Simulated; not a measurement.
# interstitial H in TiC: molecular dynamics

The plan is to see whether the interstitial stays in its void or moves on. The start is relaxed first. Runs: 170 steps of 0.75 fs at constant energy, with velocities drawn for 1200 K; 250 steps of 0.75 fs under a Langevin thermostat at 840 K. The host cell (Fm-3m) has 16 atoms; the extra atom is the last.

Method: DFT PBE, plane waves, PAW, scalar-relativistic, no spin polarisation.

## (1) Starting point

The cell holds 17 atoms (C8HTi8): a = 6.126 Å, b = 6.126 Å, c = 6.126 Å, α = 60.00°, β = 60.00°, γ = 60.00°.

The coordinates stand in the first input below.

## (2) Preparing the start

input.yaml reads:

```yaml
accuracy: low
crystal:
  lattice:
    - [0.0, 4.331438, 4.331438]
    - [4.331438, 0.0, 4.331438]
    - [4.331438, 4.331438, 0.0]
  atoms:
    - { symbol: Ti, position: [0.0, 0.0, 0.0] }
    - { symbol: C, position: [0.25, 0.25, 0.25] }
    - { symbol: Ti, position: [0.0, 0.0, 0.5] }
    - { symbol: C, position: [0.25, 0.25, 0.75] }
    - { symbol: Ti, position: [0.0, 0.5, 0.0] }
    - { symbol: C, position: [0.25, 0.75, 0.25] }
    - { symbol: Ti, position: [0.0, 0.5, 0.5] }
    - { symbol: C, position: [0.25, 0.75, 0.75] }
    - { symbol: Ti, position: [0.5, 0.0, 0.0] }
    - { symbol: C, position: [0.75, 0.25, 0.25] }
    - { symbol: Ti, position: [0.5, 0.0, 0.5] }
    - { symbol: C, position: [0.75, 0.25, 0.75] }
    - { symbol: Ti, position: [0.5, 0.5, 0.0] }
    - { symbol: C, position: [0.75, 0.75, 0.25] }
    - { symbol: Ti, position: [0.5, 0.5, 0.5] }
    - { symbol: C, position: [0.75, 0.75, 0.75] }
    - { symbol: H, position: [0.8620544, 0.3890402, 0.8780029] }
basis:
  ecutwfc: 420.0
kpoints:
  mp_grid: { grid: [2, 2, 2] }
hamiltonian:
  xc: pbe
  pseudopotentials: { kind: paw, paw: { folder: soft_1 } }
scf:
  occupations: { method: fermi_dirac, width: 0.1 }
  lower_state_search: "off"
relax:
  f_tol: 0.08
  max_steps: 25
  adjacent_minimum: "off"
output:
  write_density: true
  write_potential: true
  elf: true
  volumetric_format: npy
```

Command:

```console
dft run input.yaml --threads 1 --pin off --max-ram 3072MiB --backend cpu --events-out ev --progress --plain --runs-dir out
```

Output (excerpt; [...] marks lines left out):

```text
Warning: RAYON_NUM_THREADS=1 ignored (pool sized by the plan → 1); use --threads N
[...]
Pseudopotentials: kind: paw
Pseudopotential: Ti, paw, valence charge 12, recommended cutoff 420 eV (normal), <dir>
Pseudopotential: C, paw, valence charge 4, recommended cutoff 420 eV (normal), <dir>
Pseudopotential: H, paw, valence charge 1, recommended cutoff 420 eV (normal), <dir>
Functional definition: PBE
[...]
Crystal: 17 atoms, lattice volume = 162.527 Å³
Basis set: ecut = 420 eV, 3143 PW (Γ), exchange–correlation on 90×90×90 points (8 copies of the dense FFT grid, shifted against one another)
Bands: 82, of which v1, the nominal top of the filled ones, is band 65 counted from 1 (64 counted from 0)
Symmetry: 1 space group operations
[...]
relax step   1: F+E_penalty+E_count = -22032.46488084 eV  Δ(F+E_penalty+E_count) = +0.000e0 eV  max|allowed force component| = 8.074e-1 eV/Å  Δτ_max = 0.0000 Å  (7 SCF iters, dr2 threshold 1.00e-4 eV, accepted)
[...]
relax step   2: F+E_penalty+E_count = -22032.53698622 eV  Δ(F+E_penalty+E_count) = -7.211e-2 eV  max|allowed force component| = 1.414e-1 eV/Å  Δτ_max = 0.0437 Å  (6 SCF iters, dr2 threshold 4.07e-5 eV, accepted)
[...]
relax step   3: F+E_penalty+E_count = -22032.54298324 eV  Δ(F+E_penalty+E_count) = -5.997e-3 eV  max|allowed force component| = 6.470e-2 eV/Å  Δτ_max = 0.0084 Å  (6 SCF iters, accepted)
NSCF: frozen V_eff on 8 k-points
[...]
SCF converged after 6 iterations
Free energy (F): -22032.542983 eV
[...]
E sigma→0 (E₀):  -22032.489586 eV
Entropy (-TS):   -0.106794 eV (-6.282 meV/atom)
Fermi energy:    14.716364 eV
[...]
```

## (3) The log goes on: start relaxed

Output, continued:

```text
--- Forces (eV/Å), atoms counted from 1 ---
  atom   1  Ti     0.02269290    -0.01578925     0.00557277
  atom   2  C      0.04472606    -0.04511341     0.04533602
  atom   3  Ti     0.04203567    -0.04954808    -0.05969008
  atom   4  C     -0.04226034     0.04209766     0.03951774
  atom   5  Ti     0.03778542     0.01605552     0.01882120
  atom   6  C     -0.04145099    -0.04090869    -0.04164061
  atom   7  Ti     0.00017748    -0.02116372     0.01012881
  atom   8  C      0.04027826     0.04134667    -0.04141190
  atom   9  Ti    -0.05915467    -0.03164866     0.04087124
  atom  10  C      0.04857488     0.05205217    -0.05218108
  atom  11  Ti     0.03098354     0.05810876     0.04774851
  atom  12  C     -0.04812393    -0.04507329    -0.04803362
  atom  13  Ti     0.04455489    -0.03690936    -0.03451338
  atom  14  C     -0.04352829     0.04363826     0.04317072
  atom  15  Ti    -0.05703790     0.04906523    -0.03963990
  atom  16  C      0.04445030    -0.04462273     0.04429225
  atom  17  H     -0.06470344     0.02841309     0.02165034
  max |Σ_I F_I| component: 9.75e-7 eV/Å
--- Band table (eV; the first three rows and the last of 8) ---
  k-point 0: bands = ["-41.7783", "-41.7073", "-41.7067", "-41.7061", "-41.6985", "-41.6727", "-41.6698", "-41.6634", "-18.4155", "-18.3145", "-18.3119", "-18.3105", "-18.2670", "-18.2419", "-18.2418", "-18.0190", "-18.0178", "-18.0146", "-17.9721", "-17.9719", "-17.9717", "-17.8905", "-17.8875", "-17.8813", "-17.8532", "-17.8522", "-17.8502", "-17.8486", "-17.8477", "-17.8099", "-17.8089", "-17.8076", "1.9992", "4.5347", "4.5604", "4.5711", "5.2358", "5.7661", "5.7825", "5.7912", "7.3847", "8.8824", "8.8835", "8.8869", "10.5249", "11.2954", "11.2957", "11.7107", "11.7326", "11.7432", "11.8302", "11.8310", "11.8485", "11.8519", "11.8545", "12.5530", "13.1357", "13.1361", "14.5276", "14.5442", "14.5513", "14.6972", "14.6996", "14.7045", "15.3947", "15.3958", "15.3980", "16.3583", "16.3644", "16.3667", "16.4710", "16.4712", "17.4742", "17.4751", "17.4765", "17.6001", "17.6054", "17.6158", "17.6857", "17.6890", "17.6902", "17.6946"]
  k-point 1: bands = ["-41.7485", "-41.7345", "-41.7021", "-41.7013", "-41.6929", "-41.6779", "-41.6777", "-41.6682", "-18.3225", "-18.2184", "-18.2150", "-18.2071", "-18.2029", "-18.1999", "-18.1199", "-18.0688", "-18.0230", "-18.0151", "-18.0093", "-17.9863", "-17.9811", "-17.9723", "-17.9554", "-17.9547", "-17.9176", "-17.9155", "-17.9130", "-17.9045", "-17.8445", "-17.8428", "-17.8263", "-17.8258", "2.9959", "3.6446", "4.8569", "4.9937", "5.0299", "5.1093", "5.1691", "5.1776", "8.1389", "10.3922", "10.4020", "10.4414", "10.4436", "10.4470", "11.1867", "11.7794", "11.8085", "11.8519", "11.8909", "11.8977", "11.9154", "12.0066", "12.7194", "12.7445", "12.8351", "12.8397", "12.8674", "12.8847", "12.9976", "13.0035", "13.0359", "13.0401", "15.8037", "15.9709", "16.1405", "16.1569", "16.2601", "16.2762", "16.4489", "16.4634", "16.5302", "16.5331", "17.3244", "17.5583", "17.8279", "17.8478", "17.9030", "17.9402", "17.9470", "17.9545"]
  k-point 2: bands = ["-41.7483", "-41.7348", "-41.7028", "-41.7015", "-41.6928", "-41.6778", "-41.6742", "-41.6710", "-18.3295", "-18.2153", "-18.2141", "-18.2087", "-18.2040", "-18.2021", "-18.1114", "-18.0674", "-18.0221", "-18.0102", "-18.0087", "-17.9807", "-17.9795", "-17.9772", "-17.9590", "-17.9584", "-17.9169", "-17.9165", "-17.9156", "-17.9063", "-17.8412", "-17.8402", "-17.8283", "-17.8281", "2.9985", "3.6379", "4.8290", "5.0147", "5.0295", "5.1042", "5.1738", "5.1782", "8.1844", "10.3988", "10.4019", "10.4395", "10.4403", "10.4420", "11.1165", "11.7893", "11.8011", "11.8520", "11.8958", "11.8976", "11.9138", "12.0052", "12.7375", "12.7463", "12.8375", "12.8392", "12.8717", "12.8881", "12.9950", "12.9983", "13.0367", "13.0386", "15.8342", "15.9848", "16.1589", "16.1666", "16.2547", "16.2627", "16.4542", "16.4606", "16.5306", "16.5321", "17.3117", "17.5630", "17.8288", "17.8384", "17.8996", "17.9416", "17.9444", "17.9510"]
  k-point 7: bands = ["-41.7490", "-41.7337", "-41.7026", "-41.7014", "-41.6921", "-41.6809", "-41.6759", "-41.6677", "-18.3195", "-18.2193", "-18.2164", "-18.2057", "-18.2024", "-18.1990", "-18.1231", "-18.0697", "-18.0229", "-18.0163", "-18.0109", "-17.9890", "-17.9798", "-17.9719", "-17.9544", "-17.9535", "-17.9183", "-17.9142", "-17.9119", "-17.9036", "-17.8459", "-17.8442", "-17.8252", "-17.8246", "2.9949", "3.6472", "4.8693", "4.9898", "5.0251", "5.1121", "5.1677", "5.1761", "8.1196", "10.3915", "10.4009", "10.4426", "10.4446", "10.4482", "11.2159", "11.7800", "11.8073", "11.8518", "11.8914", "11.8967", "11.9146", "12.0077", "12.7173", "12.7408", "12.8333", "12.8384", "12.8659", "12.8835", "12.9995", "13.0036", "13.0367", "13.0406", "15.7873", "15.9661", "16.1336", "16.1501", "16.2651", "16.2804", "16.4486", "16.4627", "16.5311", "16.5335", "17.3289", "17.5560", "17.8305", "17.8497", "17.9041", "17.9410", "17.9476", "17.9559"]
--- Relaxed structure (3 steps of the walk, 3 accepted, 0 SCFs on fresh bases) ---
  F+E_penalty+E_count = -22032.54298324 eV   max|allowed force component| = 6.470e-2 eV/Å
  atoms:
    - { symbol: Ti, position: [0.001376139602389592, -0.0042794985435142124, 0.0014286803615617075] }
    - { symbol: C, position: [0.24994907605359254, 0.24914269383098028, 0.25058367593373304] }
    - { symbol: Ti, position: [0.0018292184223357203, -0.0006577708810373236, 0.49945617481841537] }
    - { symbol: C, position: [0.2516564512895037, 0.24960890776780859, 0.7494589259488544] }
    - { symbol: Ti, position: [0.00235695886500506, 0.501907009948242, 0.002331631810927548] }
    - { symbol: C, position: [0.24979082107096606, 0.7506537402334608, 0.25039373601279036] }
    - { symbol: Ti, position: [0.0020199246615618394, 0.5016135487108051, 0.4942759910978142] }
    - { symbol: C, position: [0.24982521656828727, 0.7507089597172643, 0.7492758871472769] }
    - { symbol: Ti, position: [0.49923190112583127, -0.0005607171993648186, 0.001862569140325343] }
    - { symbol: C, position: [0.749244428428099, 0.24995683744580427, 0.25123493795332325] }
    - { symbol: Ti, position: [0.49919284813363807, -0.0005990301739660919, 0.4995125275508616] }
    - { symbol: C, position: [0.7490963980043255, 0.2497679372851665, 0.7495984144716608] }
    - { symbol: Ti, position: [0.4924367577520481, 0.5021980460206013, 0.002636569783353915] }
    - { symbol: C, position: [0.748868135512424, 0.7506232618286401, 0.2503734930969935] }
    - { symbol: Ti, position: [0.4992708891504944, 0.501640663051721, 0.4995856274786874] }
    - { symbol: C, position: [0.74957558357473, 0.7503753002742479, 0.7501355224139555] }
    - { symbol: H, position: [0.8663336517847681, 0.3869403106831405, 0.8758585349794654] }
```

It took 24 s on 1 thread of Arm Neoverse V2, shared host; peak memory 0.48 GiB.

Step by step:

```
step  energy from step 1 (eV/cell)  largest force component (eV/Å)
   1                        0.0000                          0.8074
   2                       -0.0721                          0.1414
   3                       -0.0781                          0.0647
```

Step 1 is the start.

The atom that moved most is Ti13, by 0.04 Å.

## (4) Run 1

170 steps of 0.75 fs at constant energy, with velocities drawn for 1200 K, from the relaxed start.

input.yaml reads:

```yaml
accuracy: low
crystal:
  lattice:
    - [0.0, 4.331438, 4.331438]
    - [4.331438, 0.0, 4.331438]
    - [4.331438, 4.331438, 0.0]
  atoms:
    - { symbol: Ti, position: [0.00137614, -0.0042795, 0.00142868] }
    - { symbol: C, position: [0.24994908, 0.24914269, 0.25058368] }
    - { symbol: Ti, position: [0.00182922, -0.00065777, 0.49945617] }
    - { symbol: C, position: [0.25165645, 0.24960891, 0.74945893] }
    - { symbol: Ti, position: [0.00235696, 0.50190701, 0.00233163] }
    - { symbol: C, position: [0.24979082, 0.75065374, 0.25039374] }
    - { symbol: Ti, position: [0.00201992, 0.50161355, 0.49427599] }
    - { symbol: C, position: [0.24982522, 0.75070896, 0.74927589] }
    - { symbol: Ti, position: [0.4992319, -0.00056072, 0.00186257] }
    - { symbol: C, position: [0.74924443, 0.24995684, 0.25123494] }
    - { symbol: Ti, position: [0.49919285, -0.00059903, 0.49951253] }
    - { symbol: C, position: [0.7490964, 0.24976794, 0.74959841] }
    - { symbol: Ti, position: [0.49243676, 0.50219805, 0.00263657] }
    - { symbol: C, position: [0.74886814, 0.75062326, 0.25037349] }
    - { symbol: Ti, position: [0.49927089, 0.50164066, 0.49958563] }
    - { symbol: C, position: [0.74957558, 0.7503753, 0.75013552] }
    - { symbol: H, position: [0.86633365, 0.38694031, 0.87585853] }
basis:
  ecutwfc: 420.0
kpoints:
  mp_grid: { grid: [2, 2, 2] }
hamiltonian:
  xc: pbe
  pseudopotentials: { kind: paw, paw: { folder: soft_1 } }
scf:
  occupations: { method: fermi_dirac, width: 0.1 }
  lower_state_search: "off"
md:
  timestep: 0.75
  n_steps: 170
  ensemble: nve
  temperature: 1200.0
  initial_velocities: maxwell_boltzmann
  seed: 216999
```

Command:

```console
dft run input.yaml --threads 1 --pin off --max-ram 3072MiB --backend cpu --events-out ev --progress --plain --runs-dir out
```

Output (excerpt; [...] marks lines left out):

```text
Warning: md: disabling space-group detection — thermal motion breaks the input geometry's symmetry, so no spatial operation reduces the k-mesh or symmetrises the density; time reversal is kept, so that k and −k are solved as one point where they differ and the mesh holds both, and exact [...]
Warning: RAYON_NUM_THREADS=1 ignored (pool sized by the plan → 1); use --threads N
[...]
Pseudopotentials: kind: paw
Pseudopotential: Ti, paw, valence charge 12, recommended cutoff 420 eV (normal), <dir>
Pseudopotential: C, paw, valence charge 4, recommended cutoff 420 eV (normal), <dir>
[...]
md step    27: t =    20.25 fs  T =   564.2 K  F+E_penalty+E_count = -22031.23003602 eV  E_kin = 1.166933 eV  conserved = -22030.06310254 eV  (4 SCF iters)
[...]
md step    36: t =    27.00 fs  T =   685.6 K  F+E_penalty+E_count = -22031.48069594 eV  E_kin = 1.417900 eV  conserved = -22030.06279584 eV  (4 SCF iters)
md step    37: t =    27.75 fs  T =   698.2 K  F+E_penalty+E_count = -22031.50549821 eV  E_kin = 1.444076 eV  conserved = -22030.06142220 eV  (4 SCF iters)
md step    38: t =    28.50 fs  T =   704.5 K  F+E_penalty+E_count = -22031.51813241 eV  E_kin = 1.457074 eV  conserved = -22030.06105864 eV  (4 SCF iters)
```

## (5) The output, continued: dynamics from the start

The log, continued (excerpt; [...] marks lines left out):

```text
md step    39: t =    29.25 fs  T =   706.6 K  F+E_penalty+E_count = -22031.52243854 eV  E_kin = 1.461339 eV  conserved = -22030.06109911 eV  (4 SCF iters)
[...]
md step    58: t =    43.50 fs  T =   446.9 K  F+E_penalty+E_count = -22030.97549793 eV  E_kin = 0.924289 eV  conserved = -22030.05120898 eV  (5 SCF iters)
[...]
  atom   4  C     -0.34315685     1.55163971     0.88075299
  atom   5  Ti    -0.60249962    -0.63545073     0.89158266
  atom   6  C     -0.17372575     0.60565576    -0.65439718
  atom   7  Ti     0.25135888     1.78987138    -0.11435161
  atom   8  C      0.39981548     0.57773237     0.48768092
[...]
--- MD trajectory: 170 steps, t = 0.0 → 127.5 fs ---
  final state: T = 1055.1 K   F+E_penalty+E_count = -22032.25025634 eV   E_kin = 2.182159 eV
  conserved energy: peak-to-peak 2.399e-2 eV (1.411e-3 eV/atom) over 127.5 fs
```

Run time: 13 min. Hardware: 1 thread of Arm Neoverse V2, shared host; peak memory 0.55 GiB.

(Continued in part 2 of 3.)
